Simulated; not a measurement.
# CH4BF2GaN2: one molecule under many settings

Aim: run CH4BF2GaN2 under a spread of inputs, and see what each costs and gives.

Computed with an electronic-structure code, Gaussian basis. Level: the settings change from run to run.

### Step 1. The relaxed structure

The geometry comes from an earlier relaxation with PBE0-D4 in a triple-zeta def2 set; it is a stationary point, not always the lowest conformer.

SMILES `[NH2][Ga]([F])[C]1(F)BN1`, 11 atoms, charge 0, spin multiplicity 1.

Atoms are counted from 1 here; the program's logs count them from 0.

Bond lengths: N1–Ga2 1.796 Å, N1–H8 1.005 Å, N1–H9 1.005 Å, Ga2–F3 1.765 Å, Ga2–C4 1.950 Å, C4–F5 1.406 Å, C4–B6 1.561 Å, C4–N7 1.425 Å, B6–N7 1.347 Å, B6–H10 1.180 Å, N7–H11 1.006 Å. Angles: Ga2–N1–H8 123.8°, Ga2–N1–H9 122.9°, H8–N1–H9 113.1°, N1–Ga2–F3 113.7°, N1–Ga2–C4 131.1°, F3–Ga2–C4 115.2°, Ga2–C4–F5 110.4°, Ga2–C4–B6 128.4°, Ga2–C4–N7 123.3°, F5–C4–B6 116.3°, F5–C4–N7 113.4°, B6–C4–N7 53.4°, C4–B6–N7 58.1°, C4–B6–H10 155.7°, N7–B6–H10 146.1°, C4–N7–B6 68.5°, C4–N7–H11 134.9°, B6–N7–H11 156.5°.

### Step 2. SPW92/def2-TZVPP

Input file in.yaml:

```yaml
crystal:
  periodic: [false, false, false]
  atoms:
    - {symbol: N, position_ang: [-0.225612, -2.238916, -1.311224]}
    - {symbol: Ga, position_ang: [0.406011, -0.904064, -0.288250]}
    - {symbol: F, position_ang: [2.087517, -1.122007, 0.201465]}
    - {symbol: C, position_ang: [-0.414126, 0.770144, 0.282567]}
    - {symbol: F, position_ang: [-1.805060, 0.727803, 0.083409]}
    - {symbol: B, position_ang: [0.231372, 2.189320, 0.362390]}
    - {symbol: N, position_ang: [-0.032282, 1.464551, 1.467188]}
    - {symbol: H, position_ang: [-1.173981, -2.292158, -1.638304]}
    - {symbol: H, position_ang: [0.317695, -3.051982, -1.543467]}
    - {symbol: H, position_ang: [0.641596, 3.210087, -0.065081]}
    - {symbol: H, position_ang: [-0.033140, 1.247222, 2.449319]}
basis:
  gaussian: {orbitals: def2-TZVPP}
hamiltonian: {xc: {name: SPW92}}
```

Command:

```console
dft run in.yaml --threads 2 --pin off --events-out ev --progress --plain --max-ram 32768MiB --backend cuda --devices 0, --max-vram 18GiB
```

The program printed:

```text
Functional definition: SPW92
  name "SPW92"
  cite "Dirac, Proc. Camb. Phil. Soc. 26, 376 (1930) doi:10.1017/S0305004100016108"
  cite "Slater, Phys. Rev. 81, 385 (1951) doi:10.1103/PhysRev.81.385"
  cite "Perdew & Wang, Phys. Rev. B 45, 13244 (1992) doi:10.1103/PhysRevB.45.13244"
  exchange = slater_x
  correlation = pw_c
1575 factors; their error is unknown
mean field evaluation 1: about -62394.5627 eV, gradient 1.1e2 eV
mean field evaluation 2: about -62311.3617 eV, gradient 2.1e2 eV
mean field evaluation 4: about -62416.1561 eV, gradient 2.5e1 eV
mean field evaluation 8: about -62417.5072 eV, gradient 3.4e-1 eV
mean field evaluation 16: about -62417.4805 eV, gradient 2.8e-4 eV
mean field -62417.48045473 eV, -2293.8000986237 hartree, gradient 4.2e-5 eV, S^2 0.000000; 0 other end points of the search recorded, 0 dependent functions left out
reference -62417.48050077 eV, -2293.8001003154 hartree; 39, 39 occupied and 251, 251 virtual orbitals, 1575 factors
Total energy: -62417.48050077 eV, -2293.8001003154 hartree
```

It took 6.5 s on 1 × H100 (card shared with other runs) with 2 threads of AMD EPYC 7R13, shared host; peak host memory 0.79 GiB.

### Step 3. CCSD(T)/aug-cc-pVTZ

Options: atoms shaken by 0.08 Å, high accuracy.

Input file in.yaml:

```yaml
crystal:
  periodic: [false, false, false]
  atoms:
    - {symbol: N, position_ang: [-0.324228, -2.248109, -1.327192]}
    - {symbol: Ga, position_ang: [0.498554, -0.914785, -0.379190]}
    - {symbol: F, position_ang: [2.091899, -1.029182, 0.169037]}
    - {symbol: C, position_ang: [-0.388758, 0.883214, 0.395512]}
    - {symbol: F, position_ang: [-1.717099, 0.691468, -0.040059]}
    - {symbol: B, position_ang: [0.173212, 2.349957, 0.391243]}
    - {symbol: N, position_ang: [0.119947, 1.398454, 1.456157]}
    - {symbol: H, position_ang: [-1.241330, -2.238924, -1.749353]}
    - {symbol: H, position_ang: [0.185094, -3.035705, -1.608630]}
    - {symbol: H, position_ang: [0.804972, 3.255288, -0.271219]}
    - {symbol: H, position_ang: [-0.099376, 1.155411, 2.349672]}
basis:
  gaussian: {orbitals: aug-cc-pVTZ}
hamiltonian: {xc: {name: HF}}
correlation: {method: ccsd_t}
accuracy: high
```

The command is unchanged.

The program printed (excerpt; [...] marks lines left out):

```text
Functional definition: HF
  name "HF"
  cite "Fock, Z. Phys. 61, 126 (1930) doi:10.1007/BF01340294"
  parent pbe
[...]
6479 factors; integrals over basis functions are off by at most 1.2e-8 eV
[...]
mean field -62478.85816933 eV, -2296.0556880318 hartree, gradient 9.0e-8 eV, S^2 0.000000; 0 other end points of the search recorded, 0 dependent functions left out
15 core orbitals not correlated: weight in the atoms' cores, before any rotation towards them, 1.000 or more for the frozen orbitals, at most 0.000 for the correlated occupied ones
reference -62478.85816933 eV, -2296.0556880318 hartree; 24, 24 occupied and 388, 388 virtual orbitals, 6479 factors
second order -37.39170589 eV of doubles, -0.00000000 eV of singles
cycle   1  -36.60523572 eV  change    7.9e-1 eV  update   1.5e-1
[...]
cycle  25  -37.73170903 eV  change   -1.7e-9 eV  update   1.7e-9
perturbative correction -1.63633267 eV, -0.0601341165 hartree
Total energy: -62518.22621103 eV, -2297.5024368795 hartree
```

Run time: 4.9 min. Hardware: 1 × H100 (card shared with other runs) with 2 threads of AMD EPYC 7R13, shared host; peak host memory 4.8 GiB.

T1 0.015.

### Step 4. r2SCANh/ANO-RCC-VTZP

Set apart from the defaults: atoms shaken by 0.08 Å, density fitting with def2-universal-jkfit, D3(BJ) with three-body dispersion.

Input file in.yaml:

```yaml
crystal:
  periodic: [false, false, false]
  atoms:
    - {symbol: N, position_ang: [-0.092839, -2.274646, -1.197040]}
    - {symbol: Ga, position_ang: [0.319423, -0.900714, -0.223519]}
    - {symbol: F, position_ang: [1.892260, -1.112827, 0.315184]}
    - {symbol: C, position_ang: [-0.378797, 0.756367, 0.206174]}
    - {symbol: F, position_ang: [-1.888734, 0.685645, 0.067800]}
    - {symbol: B, position_ang: [0.085950, 2.284433, 0.411795]}
    - {symbol: N, position_ang: [-0.049941, 1.418556, 1.432736]}
    - {symbol: H, position_ang: [-1.052104, -2.355220, -1.597869]}
    - {symbol: H, position_ang: [0.421642, -3.048744, -1.541550]}
    - {symbol: H, position_ang: [0.629417, 3.214168, 0.011109]}
    - {symbol: H, position_ang: [-0.046479, 1.218568, 2.457190]}
basis:
  gaussian: {orbitals: ANO-RCC-VTZP, fitting: {mean_field: def2-universal-jkfit}}
hamiltonian: {xc: {name: r2SCANh}, dispersion: d3bjatm}
```

Same command.

The program printed (excerpt; [...] marks lines left out):

```text
Functional definition: r2SCANh
  name "r2SCANh"
  cite "Bursch, Neugebauer, Ehlert & Grimme, J. Chem. Phys. 156, 134105 (2022) doi:10.1063/5.0086040"
  cite "Furness, Kaplan, Ning, Perdew & Sun, J. Phys. Chem. Lett. 11, 8208 (2020) doi:10.1021/acs.jpclett.0c02405"
  cite "Furness, Kaplan, Ning, Perdew & Sun, J. Phys. Chem. Lett. 11, 9248 (2020) doi:10.1021/acs.jpclett.0c03077"
  parent r2scan
[...]
796 factors; integrals over basis functions are off by at most 9.0e-1 eV
[...]
mean field -63093.66939441 eV, -2318.6495838194 hartree, gradient 6.1e-5 eV, S^2 0.000000; 0 other end points of the search recorded, 0 dependent functions left out
reference -63093.66941827 eV, -2318.6495846963 hartree; 39, 39 occupied and 240, 240 virtual orbitals, 796 factors
Total energy: -63093.73298177 eV, -2318.6519206118 hartree
Relativity: scalar
```

It took 8.5 s on 1 × H100 (card shared with other runs) with 2 threads of AMD EPYC 7R13, shared host; peak host memory 0.88 GiB.

### Step 5. r2SCAN/ANO-RCC-VTZP

Options: atoms shaken by 0.15 Å, D3(BJ) dispersion.

Input file in.yaml:

```yaml
crystal:
  periodic: [false, false, false]
  atoms:
    - {symbol: N, position_ang: [-0.267920, -1.999472, -1.477368]}
    - {symbol: Ga, position_ang: [0.253839, -0.968520, -0.292342]}
    - {symbol: F, position_ang: [1.814211, -1.036032, 0.200808]}
    - {symbol: C, position_ang: [-0.325104, 0.562766, 0.328075]}
    - {symbol: F, position_ang: [-1.862619, 0.974726, 0.184421]}
    - {symbol: B, position_ang: [0.184001, 2.469874, 0.582508]}
    - {symbol: N, position_ang: [0.042202, 1.290334, 1.553825]}
    - {symbol: H, position_ang: [-1.072232, -2.344950, -1.561649]}
    - {symbol: H, position_ang: [0.302134, -3.250095, -1.699479]}
    - {symbol: H, position_ang: [0.672296, 3.213712, -0.187266]}
    - {symbol: H, position_ang: [0.149804, 1.184533, 2.644960]}
basis:
  gaussian: {orbitals: ANO-RCC-VTZP}
hamiltonian: {xc: {name: r2SCAN}, dispersion: d3bj}
output: {forces: true}
```

Launched as before.

The program printed (excerpt; [...] marks lines left out):

```text
Warning: the engine holds no damping parameters fitted to this dispersion correction and functional, so the run takes those fitted to r2scan beside the three-body term, which d3bj leaves out (hamiltonian.dispersion, under Limitations)
Functional definition: r2SCAN
  name "r2SCAN"
  cite "Furness, Kaplan, Ning, Perdew & Sun, J. Phys. Chem. Lett. 11, 8208 (2020) doi:10.1021/acs.jpclett.0c02405"
  cite "Furness, Kaplan, Ning, Perdew & Sun, J. Phys. Chem. Lett. 11, 9248 (2020) doi:10.1021/acs.jpclett.0c03077"
  parent r2scan
[...]
2047 factors; their error is unknown
[...]
mean field -63089.53863703 eV, -2318.4977812858 hartree, gradient 4.8e-5 eV, S^2 0.000000; 0 other end points of the search recorded, 0 dependent functions left out
[...]
reference -63089.53866527 eV, -2318.4977823235 hartree; 39, 39 occupied and 240, 240 virtual orbitals, 2047 factors
Total energy: -63089.60224038 eV, -2318.5001186656 hartree
Relativity: scalar
Atom 0 at    -0.267920    -1.999472    -1.477368 Å, force     8.411722    -5.325581    -3.539455 eV/Å
Atom 1 at     0.253839    -0.968520    -0.292342 Å, force    -0.930608     0.264620     0.725746 eV/Å
Atom 2 at     1.814211    -1.036032     0.200808 Å, force     4.326917    -0.536687     1.251426 eV/Å
Atom 3 at    -0.325104     0.562766     0.328075 Å, force    -3.187822     8.078516     3.748894 eV/Å
Atom 4 at    -1.862619     0.974726     0.184421 Å, force     1.579520    -1.359609    -0.181581 eV/Å
Atom 5 at     0.184001     2.469874     0.582508 Å, force     0.029475    -7.411720     2.357202 eV/Å
Atom 6 at     0.042202     1.290334     1.553825 Å, force     1.085436     3.821169    -1.914632 eV/Å
Atom 7 at    -1.072232    -2.344950    -1.561649 Å, force    -8.728382    -2.699301    -0.912541 eV/Å
Atom 8 at     0.302134    -3.250095    -1.699479 Å, force    -1.457978     5.060648     1.071722 eV/Å
Atom 9 at     0.672296     3.213712    -0.187266 Å, force    -0.408111     0.376426     0.298616 eV/Å
Atom 10 at     0.149804     1.184533     2.644960 Å, force    -0.720169    -0.268481    -2.905396 eV/Å
Dipole moment:     0.021157    -0.064345     0.226576 e Å
```

Run time: 9.5 s. Hardware: 1 × H100 (card shared with other runs) with 2 threads of AMD EPYC 7R13, shared host; peak host memory 1 GiB.

Largest force 10.566 eV/Å, dipole 1.14 D.

(Part 1 of 2 ends here.)
